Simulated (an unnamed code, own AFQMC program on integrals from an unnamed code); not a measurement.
**GeNH3 (triplet): AFQMC on the coupled-cluster ladder at scale of all distances = 2.410, cc-pVDZ**

Aim: compute GeNH3 (triplet) with auxiliary-field quantum Monte Carlo on the same integrals as coupled cluster, and set the energies side by side.

Method: cc-pVDZ, frozen cores; program: unnamed code, Gaussian basis, and an in-house AFQMC program on its integrals; all values are calculated.

The runs, in order: PBE (unrestricted); r2SCAN (unrestricted); PBE0 (unrestricted); B3LYP (unrestricted); wB97M-V (unrestricted); B2PLYP (unrestricted); CCSD(T) on ROHF; Phaseless AFQMC, single-determinant trial on ROHF; CCSD(T) on UHF; Phaseless AFQMC, CISD trial on UHF; Phaseless AFQMC, single-determinant trial on UHF.

1 further run of the same task is left out (it didn't finish).

## (1) The geometry

The geometry derives from a PBE0/def2-TZVP stationary point (not a proven minimum). All distances are scaled together. No spin-orbit coupling is included. The filled d shell of Ge may be among the frozen orbitals whatever the setting's name suggests; the logs give the count.

5 atoms, charge 0, spin multiplicity 3.

Atoms are counted from 1 here; the program's logs count them from 0.

No contacts short enough for the rule that draws bonds.

## (2) PBE (unrestricted)

Input file in.yaml:

```yaml
crystal:
  periodic: [false, false, false]
  atoms:
    - {symbol: Ge, position_ang: [-0.674019, -0.005125, 0.002109]}
    - {symbol: N, position_ang: [3.891389, 0.029590, -0.012175]}
    - {symbol: H, position_ang: [-1.860431, 3.502937, 0.009473]}
    - {symbol: H, position_ang: [-1.810782, -1.775547, 3.049650]}
    - {symbol: H, position_ang: [-1.829888, -1.769221, -3.041912]}
basis:
  gaussian: {orbitals: cc-pVDZ}
magnetization: {spin_polarized: true, initial_magnetization: 2}
hamiltonian: {xc: {name: PBE}}
output: {orbitals: {seedname: orbitals}}
```

The run is started by

```bash
> dft run in.yaml --threads 1 --pin off --events-out ev --progress --plain --max-ram 1843MiB
```

Standard output:

```text
Functional definition: PBE
  name "PBE"
  cite "Perdew, Burke & Ernzerhof, Phys. Rev. Lett. 77, 3865 (1996) doi:10.1103/PhysRevLett.77.3865"
  parent pbe
  parameter kappa = 0.804
  parameter beta = 0.06672455060314922
  exchange = pbe_x(kappa = kappa, mu = beta*pi^2/3)
  correlation = pbe_c(beta = beta)
601 factors; integrals over basis functions are off by at most 2.2e-4 eV
mean field evaluation 1: about -57948.7436 eV, gradient 8.0e1 eV
mean field evaluation 2: about -57731.6757 eV, gradient 7.0e1 eV
mean field evaluation 4: about -57877.9720 eV, gradient 1.2e2 eV
mean field evaluation 8: about -58025.5524 eV, gradient 1.4e1 eV
mean field evaluation 16: about -58029.7126 eV, gradient 6.8e-4 eV
mean field evaluation 32: about -58030.8362 eV, gradient 1.3e-1 eV
mean field evaluation 64: about -58030.8232 eV, gradient 1.0e-5 eV
mean field evaluation 96: about -58030.8374 eV, gradient 2.2e-2 eV
mean field evaluation 128: about -58030.7728 eV, gradient 2.3e-1 eV
mean field evaluation 160: about -58029.9975 eV, gradient 3.6e0 eV
mean field evaluation 192: about -58030.5028 eV, gradient 2.7e0 eV
mean field evaluation 224: about -58030.8193 eV, gradient 3.3e-1 eV
mean field -58030.83745232 eV, -2132.5939416582 hartree, gradient 2.3e-6 eV, S^2 4.808398; 17 other end points of the search recorded, 0 dependent functions left out
reference -58030.83750855 eV, -2132.5939437246 hartree; 22, 20 occupied and 34, 36 virtual orbitals, 601 factors
Total energy: -58030.83750855 eV, -2132.5939437246 hartree
```

It took 11 s on 1 thread of Intel Xeon 6975P-C (Granite Rapids), shared host; peak memory 0.34 GiB.

From the report: ⟨S²⟩ of the determinant 4.808 (pure triplet: 2.00). The determinant is far from a pure spin state, so its energy mixes those of several spin states (harmless only where they are near-degenerate, as at dissociation).

## (3) r2SCAN (unrestricted)

in.yaml, as its differences from that of step 2:

```diff
@@ -11,3 +11,2 @@
 magnetization: {spin_polarized: true, initial_magnetization: 2}
-hamiltonian: {xc: {name: PBE}}
-output: {orbitals: {seedname: orbitals}}
+hamiltonian: {xc: {name: r2SCAN}}
```

Launched as before.

Standard output, shortened:

```text
Functional definition: r2SCAN
  name "r2SCAN"
  cite "Furness, Kaplan, Ning, Perdew & Sun, J. Phys. Chem. Lett. 11, 8208 (2020) doi:10.1021/acs.jpclett.0c02405"
  cite "Furness, Kaplan, Ning, Perdew & Sun, J. Phys. Chem. Lett. 11, 9248 (2020) doi:10.1021/acs.jpclett.0c03077"
  parent r2scan
[...]
601 factors; integrals over basis functions are off by at most 2.2e-4 eV
[...]
mean field -58040.58238546 eV, -2132.9520613459 hartree, gradient 6.0e-6 eV, S^2 4.762370; 14 other end points of the search recorded, 0 dependent functions left out
reference -58040.58240232 eV, -2132.9520619657 hartree; 22, 20 occupied and 34, 36 virtual orbitals, 601 factors
Total energy: -58040.58240232 eV, -2132.9520619657 hartree
```

Wall time 21 s (1 thread of Intel Xeon 6975P-C (Granite Rapids), shared host); peak memory 0.34 GiB.

From the report: ⟨S²⟩ of the determinant 4.762 (pure triplet: 2.00). The determinant is far from a pure spin state, so its energy mixes those of several spin states (harmless only where they are near-degenerate, as at dissociation).

## (4) PBE0 (unrestricted)

in.yaml, as its differences from that of step 3:

```diff
@@ -11,2 +11,3 @@
 magnetization: {spin_polarized: true, initial_magnetization: 2}
-hamiltonian: {xc: {name: r2SCAN}}
+hamiltonian: {xc: {name: PBE0}}
+output: {orbitals: {seedname: orbitals}}
```

The command is unchanged.

Standard output, shortened:

```text
Functional definition: PBE0
  name "PBE0"
  cite "Adamo & Barone, J. Chem. Phys. 110, 6158 (1999) doi:10.1063/1.478522"
  cite "Perdew, Burke & Ernzerhof, Phys. Rev. Lett. 77, 3865 (1996) doi:10.1103/PhysRevLett.77.3865"
  parent pbe
[...]
601 factors; integrals over basis functions are off by at most 2.2e-4 eV
[...]
mean field -58032.76708184 eV, -2132.6648542353 hartree, gradient 2.1e-6 eV, S^2 4.891599; 16 other end points of the search recorded, 0 dependent functions left out
reference -58032.76712411 eV, -2132.6648557888 hartree; 22, 20 occupied and 34, 36 virtual orbitals, 601 factors
Total energy: -58032.76712411 eV, -2132.6648557888 hartree
```

Wall time 16 s (1 thread of Intel Xeon 6975P-C (Granite Rapids), shared host); peak memory 0.34 GiB.

From the report: ⟨S²⟩ of the determinant 4.892 (pure triplet: 2.00). The determinant is far from a pure spin state, so its energy mixes those of several spin states (harmless only where they are near-degenerate, as at dissociation).

## (5) B3LYP (unrestricted)

in.yaml, as its differences from that of step 4:

```diff
@@ -11,3 +11,2 @@
 magnetization: {spin_polarized: true, initial_magnetization: 2}
-hamiltonian: {xc: {name: PBE0}}
-output: {orbitals: {seedname: orbitals}}
+hamiltonian: {xc: {name: B3LYP}}
```

Same command.

Standard output, shortened:

```text
Functional definition: B3LYP
  name "B3LYP"
  cite "Stephens, Devlin, Chabalowski & Frisch, J. Phys. Chem. 98, 11623 (1994) doi:10.1021/j100096a001"
  cite "Becke, Phys. Rev. A 38, 3098 (1988) doi:10.1103/PhysRevA.38.3098"
  cite "Lee, Yang & Parr, Phys. Rev. B 37, 785 (1988) doi:10.1103/PhysRevB.37.785"
  cite "Vosko, Wilk & Nusair, Can. J. Phys. 58, 1200 (1980) doi:10.1139/p80-159"
[...]
601 factors; integrals over basis functions are off by at most 2.2e-4 eV
[...]
mean field -58043.00348318 eV, -2133.0410350459 hartree, gradient 8.6e-6 eV, S^2 4.759051; 14 other end points of the search recorded, 0 dependent functions left out
reference -58043.00384256 eV, -2133.0410482530 hartree; 22, 20 occupied and 34, 36 virtual orbitals, 601 factors
Total energy: -58043.00384256 eV, -2133.0410482530 hartree
```

It took 13 s on 1 thread of Intel Xeon 6975P-C (Granite Rapids), shared host; peak memory 0.34 GiB.

From the report: ⟨S²⟩ of the determinant 4.759 (pure triplet: 2.00). The determinant is far from a pure spin state, so its energy mixes those of several spin states (harmless only where they are near-degenerate, as at dissociation).

## (6) wB97M-V (unrestricted)

in.yaml, as its differences from that of step 5:

```diff
@@ -11,2 +11,3 @@
 magnetization: {spin_polarized: true, initial_magnetization: 2}
-hamiltonian: {xc: {name: B3LYP}}
+hamiltonian: {xc: {name: wB97M-V}}
+output: {orbitals: {seedname: orbitals}}
```

Launched as before.

Standard output, shortened:

```text
Functional definition: wB97M-V
  name "wB97M-V"
  cite "Mardirossian & Head-Gordon, J. Chem. Phys. 144, 214110 (2016) doi:10.1063/1.4952647"
  cite "Becke, J. Chem. Phys. 107, 8554 (1997) doi:10.1063/1.475007"
  cite "Vydrov & Van Voorhis, J. Chem. Phys. 133, 244103 (2010) doi:10.1063/1.3521275"
  # Of w^i u^j: cxij and so on, Table III.
[...]
  gx(w, u) = 1 - cx + cx01*u + cx10*w
  gss(w, u) = css00 + css04*u^4 + css10*w + css20*w^2 + css43*w^4*u^3
  gos(w, u) = cos00 + cos10*w + (cos20 + cos21*u)*w^2 + (cos60 + cos61*u)*w^6
[...]
      + integral(e_c_pw_mod_opposite_spin*gos(b97_w_opposite, b97_u_opposite)) + vv10(b, c)
601 factors; integrals over basis functions are off by at most 2.2e-4 eV
172 factors; integrals over basis functions are off by at most 7.5e-5 eV
[...]
mean field -58037.44618314 eV, -2132.8368080364 hartree, gradient 2.9e-6 eV, S^2 4.891949; 16 other end points of the search recorded, 0 dependent functions left out
reference -58037.44623081 eV, -2132.8368097881 hartree; 22, 20 occupied and 34, 36 virtual orbitals, 601 factors
Total energy: -58037.44623081 eV, -2132.8368097881 hartree
```

Run time: 99 s. Hardware: 1 thread of Intel Xeon 6975P-C (Granite Rapids), shared host; peak memory 0.34 GiB.

From the report: ⟨S²⟩ of the determinant 4.892 (pure triplet: 2.00). The determinant is far from a pure spin state, so its energy mixes those of several spin states (harmless only where they are near-degenerate, as at dissociation).

## (7) B2PLYP (unrestricted)

in.yaml, as its differences from that of step 6:

```diff
@@ -11,3 +11,3 @@
 magnetization: {spin_polarized: true, initial_magnetization: 2}
-hamiltonian: {xc: {name: wB97M-V}}
-output: {orbitals: {seedname: orbitals}}
+hamiltonian: {xc: {name: B2PLYP}}
+correlation: {electrons: outside_noble_gas}
```

Launched as before.

Standard output, shortened:

```text
Functional definition: B2PLYP
  name "B2PLYP"
  cite "Grimme, J. Chem. Phys. 124, 034108 (2006) doi:10.1063/1.2148954"
  cite "Becke, Phys. Rev. A 38, 3098 (1988) doi:10.1103/PhysRevA.38.3098"
  cite "Lee, Yang & Parr, Phys. Rev. B 37, 785 (1988) doi:10.1103/PhysRevB.37.785"
[...]
601 factors; integrals over basis functions are off by at most 2.2e-4 eV
[...]
mean field -58027.98931356 eV, -2132.4892744895 hartree, gradient 2.2e-6 eV, S^2 4.897927; 16 other end points of the search recorded, 0 dependent functions left out
15 core orbitals not correlated: weight in the atoms' cores, before any rotation towards them, 1.000 or more for the frozen orbitals, at most 0.000 for the correlated occupied ones
reference -58027.98954013 eV, -2132.4892828159 hartree; 7, 5 occupied and 34, 36 virtual orbitals, 601 factors
second order -3.73086417 eV of doubles, -0.00000000 eV of singles
Total energy: -58028.99687346 eV, -2132.5263016328 hartree
```

Wall time 15 s (1 thread of Intel Xeon 6975P-C (Granite Rapids), shared host); peak memory 0.34 GiB.

From the report: ⟨S²⟩ of the determinant 4.898 (pure triplet: 2.00). The determinant is far from a pure spin state, so its energy mixes those of several spin states (harmless only where they are near-degenerate, as at dissociation).

## (8) CCSD(T) on ROHF

in.yaml, as its differences from that of step 7:

```diff
@@ -10,4 +10,3 @@
   gaussian: {orbitals: cc-pVDZ}
-magnetization: {spin_polarized: true, initial_magnetization: 2}
-hamiltonian: {xc: {name: B2PLYP}}
-correlation: {electrons: outside_noble_gas}
+magnetization: {spin_polarized: false, initial_magnetization: 2}
+correlation: {method: ccsd_t, electrons: outside_noble_gas, hamiltonian_folder: ham}
```

The command is unchanged.

Standard output, shortened:

```text
Functional definition: HF
  name "HF"
  cite "Fock, Z. Phys. 61, 126 (1930) doi:10.1007/BF01340294"
  parent pbe
[...]
601 factors; integrals over basis functions are off by at most 2.2e-4 eV
[...]
mean field -57982.73155847 eV, -2130.8260826668 hartree, gradient 1.9e-9 eV, S^2 2.000000; 45 other end points of the search recorded, 0 dependent functions left out
[...]
determinant -57982.73155847 eV, -2130.8260826668 hartree, with singles and doubles -57992.57255266 eV, -2131.1877325327 hartree
determinant -57982.72913773 eV, -2130.8259937063 hartree, with singles and doubles -57992.57496801 eV, -2131.1878212953 hartree
determinant -57982.68143354 eV, -2130.8242406095 hartree, with singles and doubles -57992.55361373 eV, -2131.1870365399 hartree
determinant -57982.67633175 eV, -2130.8240531224 hartree, with singles and doubles -57992.25638647 eV, -2131.1761136397 hartree
[...]
determinant -57981.16003757 eV, -2130.7683303390 hartree, with no singles and doubles
determinant -57981.06578008 eV, -2130.7648664401 hartree, with singles and doubles -57992.58640039 eV, -2131.1882414276 hartree
determinant -57978.96510945 eV, -2130.6876682184 hartree, with singles and doubles -57996.23417325 eV, -2131.3222946074 hartree
[...]
unrestricted determinant -57992.42398918 eV, -2131.1822729255 hartree, S^2 4.9618
15 core orbitals not correlated: weight in the atoms' cores, before any rotation towards them, 1.000 or more for the frozen orbitals, at most 0.000 for the correlated occupied ones
reference -57978.96510945 eV, -2130.6876682184 hartree; 7, 5 occupied and 34, 36 virtual orbitals, 601 factors
second order -12.36304400 eV of doubles, -0.24413915 eV of singles
cycle   1  -17.26906683 eV  change   -3.0e-6 eV  update   6.9e-6
[...]
cycle   3  -17.26906643 eV  change    1.7e-6 eV  update   9.3e-7
perturbative correction -0.66742003 eV, -0.0245272337 hartree
WARN: these amplitudes may be one of several solutions (largest doubles amplitude 0.17, level shift 10.38 eV)
Total energy: -57996.90159591 eV, -2131.3468219379 hartree
```

Run time: 2.5 min. Hardware: 1 thread of Intel Xeon 6975P-C (Granite Rapids), shared host; peak memory 0.34 GiB.

From the report: correlation -17.9365 eV; T1 0.464; largest double amplitude 0.17. The report flags that the cluster equations may have other roots.

This run also writes the integrals to the folder ham.

## (9) Phaseless AFQMC, single-determinant trial on ROHF

It reads the integrals that the CCSD(T) run on this determinant wrote.

The run is started by

```bash
> afqmc ham --method phaseless --trial hf --walkers 120 --populations 1 --least-time 40 --time-step 0.005 --steps-per-block 20 --equilibration-blocks 160 --max-blocks 600 --target-error 0.00252 --factor-cut 1e-05 --start spin_pure --seed 5119 --taylor-order 6
```

Standard output:

```text
orbitals 41  electrons 7 5  factors 216 of 601
reference energy -2130.68766822 Eh
energy of the start -2130.687676 Eh
 block  time / (1/Eh)  mean weight  energy / Eh
     1     0.100  1.0018  -2130.739491
     2     0.200  1.0005  -2130.774155
     3     0.300  1.0020  -2130.805959
     4     0.400  1.0024  -2130.838318
     5     0.500  0.9995  -2130.862552
     6     0.600  1.0021  -2130.879504
     7     0.700  1.0026  -2130.879192
     8     0.800  1.0011  -2130.896089
     9     0.900  1.0005  -2130.915648
    10     1.000  1.0027  -2130.927919
    20     2.000  1.0018  -2131.097603
    39     3.900  1.0003  -2131.033088
    58     5.800  0.9982  -2131.091030
    77     7.700  0.9982  -2131.099146
    96     9.600  1.0038  -2131.145912
   115    11.500  0.9971  -2131.078098
   134    13.400  1.0001  -2131.177048
   153    15.300  1.0026  -2131.071819
   172    17.200  1.0030  -2131.138077
   191    19.100  1.0008  -2131.058490
   210    21.000  1.0028  -2131.073137
   229    22.900  1.0012  -2131.089050
   248    24.800  1.0010  -2131.106087
   267    26.700  0.9971  -2131.129289
   286    28.600  0.9977  -2131.072952
   305    30.500  0.9971  -2131.042212
   324    32.400  1.0003  -2131.094694
   343    34.300  1.0007  -2131.138527
   362    36.200  1.0020  -2131.170905
   381    38.100  0.9988  -2131.064285
   400    40.000  0.9986  -2131.074057
   419    41.900  0.9987  -2131.026883
   438    43.800  0.9988  -2131.041475
   457    45.700  1.0007  -2130.998736
   476    47.600  0.9994  -2131.104446
   495    49.500  1.0013  -2131.067648
   514    51.400  1.0011  -2131.065937
   533    53.300  0.9972  -2131.210853
   552    55.200  0.9947  -2131.000465
   571    57.100  1.0005  -2131.011513
   590    59.000  1.0022  -2131.061460
   609    60.900  0.9988  -2131.132977
   628    62.800  1.0009  -2131.036911
   647    64.700  1.0027  -2131.052820
   666    66.600  0.9982  -2131.125471
   685    68.500  0.9982  -2131.134544
   704    70.400  0.9997  -2131.035153
   723    72.300  0.9989  -2131.079973
   742    74.200  0.9994  -2131.096806
blocks merged  error / Eh  count
     1  0.001699  600
     2  0.002213  300
     4  0.002845  150
     8  0.003631  75
    16  0.004041  37
    32  0.004749  18
    64  0.005742  9
energy -2131.075412 +/- 0.004749 Eh
```

Energy -57989.5162 ± 0.1292 eV. Caveats: constraint bias not in the error; error above the target; other roots. The error still grows with block length (0.1100 to 0.1562 eV), so the bar may be too small.

## (10) CCSD(T) on UHF

in.yaml, as its differences from that of step 8:

```diff
@@ -10,3 +10,3 @@
   gaussian: {orbitals: cc-pVDZ}
-magnetization: {spin_polarized: false, initial_magnetization: 2}
+magnetization: {spin_polarized: true, initial_magnetization: 2}
 correlation: {method: ccsd_t, electrons: outside_noble_gas, hamiltonian_folder: ham}
```

The run is started by

```bash
> dft run in.yaml --threads 1 --pin off --events-out ev --progress --plain --max-ram 1843MiB
```

Standard output, shortened:

```text
Functional definition: HF
  name "HF"
  cite "Fock, Z. Phys. 61, 126 (1930) doi:10.1007/BF01340294"
  parent pbe
[...]
601 factors; integrals over basis functions are off by at most 2.2e-4 eV
[...]
mean field -57992.42398918 eV, -2131.1822729255 hartree, gradient 6.5e-6 eV, S^2 4.961813; 28 other end points of the search recorded, 0 dependent functions left out
determinant -57992.42398918 eV, -2131.1822729255 hartree, with singles and doubles -57996.35546295 eV, -2131.3267519217 hartree
determinant -57992.41332931 eV, -2131.1818811827 hartree, with singles and doubles -57996.33754209 eV, -2131.3260933424 hartree
determinant -57992.39720710 eV, -2131.1812887023 hartree, with singles and doubles -57996.31931128 eV, -2131.3254233725 hartree
determinant -57992.39717546 eV, -2131.1812875394 hartree, with singles and doubles -57996.31935273 eV, -2131.3254248958 hartree
[...]
determinant -57992.26882667 eV, -2131.1765708083 hartree, with singles and doubles -57996.17877271 eV, -2131.3202586751 hartree
determinant -57992.04470227 eV, -2131.1683343888 hartree, with singles and doubles -57996.02227945 eV, -2131.3145076540 hartree
determinant -57991.88874298 eV, -2131.1626029904 hartree, with no singles and doubles
determinant -57989.61658989 eV, -2131.0791029047 hartree, with singles and doubles -57995.91128242 eV, -2131.3104285882 hartree
15 core orbitals not correlated: weight in the atoms' cores, before any rotation towards them, 1.000 or more for the frozen orbitals, at most 0.000 for the correlated occupied ones
reference -57992.42398918 eV, -2131.1822729255 hartree; 7, 5 occupied and 34, 36 virtual orbitals, 601 factors
second order -3.04492729 eV of doubles, -0.00000000 eV of singles
cycle   1  -3.93771048 eV  change   -3.7e-6 eV  update   7.0e-6
perturbative correction -0.04217605 eV, -0.0015499414 hartree
Total energy: -57996.40387571 eV, -2131.3285310580 hartree
```

It took 53 s on 1 thread of Intel Xeon 6975P-C (Granite Rapids), shared host; peak memory 0.34 GiB.

From the report: ⟨S²⟩ of the determinant 4.962 (pure triplet: 2.00); correlation -3.9799 eV; T1 0.010; largest double amplitude 0.08. The determinant is far from a pure spin state, so its energy mixes those of several spin states (harmless only where they are near-degenerate, as at dissociation).

This run also writes the integrals to the folder ham.

(Continued in part 2 of 2.)
